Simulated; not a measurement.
# C3H6AlN: one molecule under many settings, part 2 of 2

Gaussian basis; the settings change from run to run.

## 8. wB97M-V/def2-TZVPP

File in.yaml:

```yaml
crystal:
  periodic: [false, false, false]
  atoms:
    - {symbol: C, position_ang: [-1.803385, -0.265527, 0.296602]}
    - {symbol: Al, position_ang: [0.033137, 0.158665, -0.153845]}
    - {symbol: C, position_ang: [1.672470, -0.628809, 0.515599]}
    - {symbol: C, position_ang: [0.264438, 1.588228, -1.463598]}
    - {symbol: N, position_ang: [0.400704, 2.432931, -2.238525]}
    - {symbol: H, position_ang: [-1.889941, -1.070391, 1.029639]}
    - {symbol: H, position_ang: [-2.313694, 0.615904, 0.698704]}
    - {symbol: H, position_ang: [-2.361374, -0.559952, -0.598307]}
    - {symbol: H, position_ang: [2.294914, -0.989355, -0.309537]}
    - {symbol: H, position_ang: [1.498874, -1.461529, 1.200537]}
    - {symbol: H, position_ang: [2.269357, 0.122734, 1.043331]}
basis:
  gaussian: {orbitals: def2-TZVPP}
hamiltonian: {xc: {name: wB97M-V}}
output: {forces: true}
```

On the command line:

```
> dft run in.yaml --threads 4 --pin off --events-out ev --progress --plain --max-ram 10444MiB
```

What it wrote:

```text
Functional definition: wB97M-V
  name "wB97M-V"
  cite "Mardirossian & Head-Gordon, J. Chem. Phys. 144, 214110 (2016) doi:10.1063/1.4952647"
  cite "Becke, J. Chem. Phys. 107, 8554 (1997) doi:10.1063/1.475007"
  cite "Vydrov & Van Voorhis, J. Chem. Phys. 133, 244103 (2010) doi:10.1063/1.3521275"
  # Of w^i u^j: cxij and so on, Table III.
  parameter omega = 0.3/bohr
  parameter cx = 0.15
  parameter cx01 = 1.007
  parameter cx10 = 0.259
  parameter css00 = 0.443
  parameter css04 = -1.437
  parameter css10 = -4.535
  parameter css20 = -3.390
  parameter css43 = 4.278
  parameter cos00 = 1.000
  parameter cos10 = 1.358
  parameter cos20 = 2.924
  parameter cos21 = -8.812
  parameter cos60 = -1.390
  parameter cos61 = 9.142
  parameter b = 6.0
  parameter c = 0.01
  gx(w, u) = 1 - cx + cx01*u + cx10*w
  gss(w, u) = css00 + css04*u^4 + css10*w + css20*w^2 + css43*w^4*u^3
  gos(w, u) = cos00 + cos10*w + (cos20 + cos21*u)*w^2 + (cos60 + cos61*u)*w^6
  exchange = spin_sum(e_x_unif_sr(omega)*gx(b97_w, b97_u_x)) + cx*exact_x_sr(omega) + exact_x_lr(omega)
  correlation = spin_sum(e_c_pw_mod_same_spin*gss(b97_w, b97_u_same))
      + integral(e_c_pw_mod_opposite_spin*gos(b97_w_opposite, b97_u_opposite)) + vv10(b, c)
1321 factors; their error is unknown
336 factors; integrals over basis functions are off by at most 8.4e-6 eV
mean field evaluation 1: about -11287.4312 eV, gradient 6.3e1 eV
mean field evaluation 2: about -11289.0019 eV, gradient 5.7e1 eV
mean field evaluation 4: about -11295.7588 eV, gradient 2.6e0 eV
mean field evaluation 8: about -11295.7845 eV, gradient 2.6e-2 eV
mean field evaluation 16: about -11295.7818 eV, gradient 6.3e-5 eV
mean field -11295.78178703 eV, -415.1123241174 hartree, gradient 6.3e-5 eV, S^2 0.000000; 0 other end points of the search recorded, 0 dependent functions left out
the calculation of the forces begins
reference -11295.78183983 eV, -415.1123260579 hartree; 22, 22 occupied and 228, 228 virtual orbitals, 1321 factors
Total energy: -11295.78183983 eV, -415.1123260579 hartree
Atom 0 at    -1.803385    -0.265527     0.296602 Å, force    -0.025391    -0.006265     0.006983 eV/Å
Atom 1 at     0.033137     0.158665    -0.153845 Å, force    -0.009645    -0.059223     0.054811 eV/Å
Atom 2 at     1.672470    -0.628809     0.515599 Å, force     0.022119    -0.010621     0.011790 eV/Å
Atom 3 at     0.264438     1.588228    -1.463598 Å, force     0.030518     0.190332    -0.174656 eV/Å
Atom 4 at     0.400704     2.432931    -2.238525 Å, force    -0.024622    -0.154263     0.141791 eV/Å
Atom 5 at    -1.889941    -1.070391     1.029639 Å, force    -0.001977     0.060572    -0.054934 eV/Å
Atom 6 at    -2.313694     0.615904     0.698704 Å, force     0.033497    -0.067054    -0.028079 eV/Å
Atom 7 at    -2.361374    -0.559952    -0.598307 Å, force     0.037371     0.019837     0.067539 eV/Å
Atom 8 at     2.294914    -0.989355    -0.309537 Å, force    -0.043100     0.023665     0.062666 eV/Å
Atom 9 at     1.498874    -1.461529     1.200537 Å, force     0.021486     0.061107    -0.050309 eV/Å
Atom 10 at     2.269357     0.122734     1.043331 Å, force    -0.040258    -0.058088    -0.037601 eV/Å
Dipole moment:    -0.105505    -0.653095     0.598802 e Å
```

It took 10 s on 4 threads of Arm Neoverse V1, shared host; peak memory 0.84 GiB.

Largest force 0.260 eV/Å, dipole 4.29 D.

## 9. r2SCAN0/def2-TZVPD

Set apart from the defaults: unrestricted orbitals, atoms shaken by 0.08 Å.

File in.yaml:

```yaml
crystal:
  periodic: [false, false, false]
  atoms:
    - {symbol: C, position_ang: [-2.028178, -0.107621, 0.264266]}
    - {symbol: Al, position_ang: [0.032626, 0.130392, -0.197107]}
    - {symbol: C, position_ang: [1.675002, -0.717792, 0.464523]}
    - {symbol: C, position_ang: [0.296282, 1.573436, -1.481838]}
    - {symbol: N, position_ang: [0.451061, 2.501878, -2.193215]}
    - {symbol: H, position_ang: [-1.874747, -1.027853, 1.222156]}
    - {symbol: H, position_ang: [-2.328747, 0.685048, 0.550395]}
    - {symbol: H, position_ang: [-2.361252, -0.547030, -0.509159]}
    - {symbol: H, position_ang: [2.165759, -0.934764, -0.471343]}
    - {symbol: H, position_ang: [1.476459, -1.475487, 1.237953]}
    - {symbol: H, position_ang: [2.336281, 0.146364, 1.054669]}
basis:
  gaussian: {orbitals: def2-TZVPD}
magnetization: {spin_polarized: true, initial_magnetization: 0}
hamiltonian: {xc: {name: r2SCAN0}}
output: {forces: true}
```

The command is unchanged.

What it wrote:

```text
Functional definition: r2SCAN0
  name "r2SCAN0"
  cite "Bursch, Neugebauer, Ehlert & Grimme, J. Chem. Phys. 156, 134105 (2022) doi:10.1063/5.0086040"
  cite "Furness, Kaplan, Ning, Perdew & Sun, J. Phys. Chem. Lett. 11, 8208 (2020) doi:10.1021/acs.jpclett.0c02405"
  cite "Furness, Kaplan, Ning, Perdew & Sun, J. Phys. Chem. Lett. 11, 9248 (2020) doi:10.1021/acs.jpclett.0c03077"
  parent r2scan
  parameter a = 0.25
  parameter k0 = 0.174
  parameter k1 = 0.065
  parameter a1 = 4.9479
  exchange = (1 - a)*r2scan_x(k0 = k0, k1 = k1, a1 = a1) + a*exact_x
  correlation = r2scan_c
1301 factors; their error is unknown
mean field evaluation 1: about -11277.1884 eV, gradient 5.5e1 eV
mean field evaluation 2: about -11269.4792 eV, gradient 6.4e1 eV
mean field evaluation 4: about -11290.8687 eV, gradient 4.3e0 eV
mean field evaluation 8: about -11290.9594 eV, gradient 1.0e-1 eV
mean field evaluation 16: about -11290.9659 eV, gradient 1.0e-4 eV
mean field -11290.96594572 eV, -414.9353452134 hartree, gradient 1.3e-5 eV, S^2 0.000000; 0 other end points of the search recorded, 0 dependent functions left out
the calculation of the forces begins
reference -11290.96596248 eV, -414.9353458295 hartree; 22, 22 occupied and 223, 223 virtual orbitals, 1301 factors
Total energy: -11290.96596248 eV, -414.9353458295 hartree
Atom 0 at    -2.028178    -0.107621     0.264266 Å, force    10.169787   -10.208467     4.183138 eV/Å
Atom 1 at     0.032626     0.130392    -0.197107 Å, force    -1.487471     0.166236     0.747197 eV/Å
Atom 2 at     1.675002    -0.717792     0.464523 Å, force     0.260940     3.034331     2.122440 eV/Å
Atom 3 at     0.296282     1.573436    -1.481838 Å, force     0.631804     2.674143    -2.094085 eV/Å
Atom 4 at     0.451061     2.501878    -2.193215 Å, force    -0.484038    -2.725539     2.048369 eV/Å
Atom 5 at    -1.874747    -1.027853     1.222156 Å, force    -0.926832     3.081652    -2.884392 eV/Å
Atom 6 at    -2.328747     0.685048     0.550395 Å, force    -4.472722    10.017715     3.798379 eV/Å
Atom 7 at    -2.361252    -0.547030    -0.509159 Å, force    -3.115050    -2.972747    -5.419731 eV/Å
Atom 8 at     2.165759    -0.934764    -0.471343 Å, force     0.663278    -0.773891     0.211318 eV/Å
Atom 9 at     1.476459    -1.475487     1.237953 Å, force     0.461846    -0.133600    -0.936247 eV/Å
Atom 10 at     2.336281     0.146364     1.054669 Å, force    -1.701542    -2.159835    -1.776386 eV/Å
Dipole moment:    -0.017979    -0.700662     0.519190 e Å
```

Run time: 13 s. Hardware: 4 threads of Arm Neoverse V1, shared host; peak memory 0.84 GiB.

Largest force 15.005 eV/Å, dipole 4.19 D, ⟨S²⟩ 0.000.

## 10. B2GP-PLYP/def2-TZVPP

File in.yaml:

```yaml
crystal:
  periodic: [false, false, false]
  atoms:
    - {symbol: C, position_ang: [-1.803385, -0.265527, 0.296602]}
    - {symbol: Al, position_ang: [0.033137, 0.158665, -0.153845]}
    - {symbol: C, position_ang: [1.672470, -0.628809, 0.515599]}
    - {symbol: C, position_ang: [0.264438, 1.588228, -1.463598]}
    - {symbol: N, position_ang: [0.400704, 2.432931, -2.238525]}
    - {symbol: H, position_ang: [-1.889941, -1.070391, 1.029639]}
    - {symbol: H, position_ang: [-2.313694, 0.615904, 0.698704]}
    - {symbol: H, position_ang: [-2.361374, -0.559952, -0.598307]}
    - {symbol: H, position_ang: [2.294914, -0.989355, -0.309537]}
    - {symbol: H, position_ang: [1.498874, -1.461529, 1.200537]}
    - {symbol: H, position_ang: [2.269357, 0.122734, 1.043331]}
basis:
  gaussian: {orbitals: def2-TZVPP}
hamiltonian: {xc: {name: B2GP-PLYP}}
```

Launched as before.

What it wrote:

```text
Functional definition: B2GP-PLYP
  name "B2GP-PLYP"
  cite "Karton, Tarnopolsky, Lamère, Schatz & Martin, J. Phys. Chem. A 112, 12868 (2008) doi:10.1021/jp801805p"
  cite "Becke, Phys. Rev. A 38, 3098 (1988) doi:10.1103/PhysRevA.38.3098"
  cite "Lee, Yang & Parr, Phys. Rev. B 37, 785 (1988) doi:10.1103/PhysRevB.37.785"
  parameter a = 0.65
  parameter c = 0.36
  exchange = (1 - a)*b88_x + a*exact_x
  correlation = (1 - c)*lyp_c + c*(mp2_os + mp2_ss)
1469 factors; integrals over basis functions are off by at most 8.7e-4 eV
mean field evaluation 1: about -11272.8042 eV, gradient 5.8e1 eV
mean field evaluation 2: about -11272.9671 eV, gradient 5.8e1 eV
mean field evaluation 4: about -11280.0060 eV, gradient 1.3e1 eV
mean field evaluation 8: about -11280.3672 eV, gradient 4.7e-1 eV
mean field evaluation 16: about -11280.3678 eV, gradient 1.9e-4 eV
mean field -11280.36782338 eV, -414.5458714011 hartree, gradient 3.2e-6 eV, S^2 0.000000; 0 other end points of the search recorded, 0 dependent functions left out
9 core orbitals not correlated: weight in the atoms' cores, before any rotation towards them, 1.000 or more for the frozen orbitals, at most 0.000 for the correlated occupied ones
reference -11280.36796247 eV, -414.5458765126 hartree; 13, 13 occupied and 228, 228 virtual orbitals, 1469 factors
second order -24.13224360 eV of doubles, -0.00000000 eV of singles
Total energy: -11289.05557016 eV, -414.8651402067 hartree
```

Wall time 5.5 s (4 threads of Arm Neoverse V1, shared host); peak memory 0.6 GiB.

## 11. All runs side by side

```tsv
level	charge	multiplicity	geometry	functions	energy (eV)	time
r2SCAN/def2-SVPD	1	2	shaken	152	-11272.714	21 s
PBE0/6-31G*	0	1	scaled, point charge	91	-11284.302	0.95 s
RPBE/aug-cc-pVDZ	0	3	relaxed	173	-11291.745	29 s
PBEsol/ANO-RCC-VTZP	0	1	relaxed	238	-11269.441	3.8 s
LC-wPBE/def2-SVP	0	1	shaken	104	-11283.434	6.5 s
revPBE0/aug-cc-pVTZ	-1	2	relaxed, point charge	372	-11298.905	27 s
wB97M-V/def2-TZVPP	0	1	relaxed	250	-11295.782	10 s
r2SCAN0/def2-TZVPD	0	1	shaken	245	-11290.966	13 s
B2GP-PLYP/def2-TZVPP	0	1	relaxed	250	-11289.056	5.5 s
```

## 12. Summary of results

What follows sums up all 2 parts.

| quantity | value |
| --- | --- |
| runs | 9 |
| quickest | PBE0/6-31G*, 0.95 s |
| slowest | RPBE/aug-cc-pVDZ, 29 s |
| spread of total energies, same state and geometry | 26.3 eV |

What this shows: Run time spans a factor of 30, from PBE0/6-31G* to RPBE/aug-cc-pVDZ. The jobs differ in tasks and options as well as level. Total energies at one charge and spin differ by 26 eV between levels, so only differences within one level mean anything. Some of these runs are scalar-relativistic and others not, which shifts the totals of all-electron atoms past neon by eV; core potentials, where a basis has them, take the core out of the total altogether. At the PBE0-D4/def2-TZVP geometry and in the same state, runs without warnings or point charges leave forces up to 0.26 eV/Å (wB97M-V/def2-TZVPP), against 15.0 eV/Å where the atoms were moved.
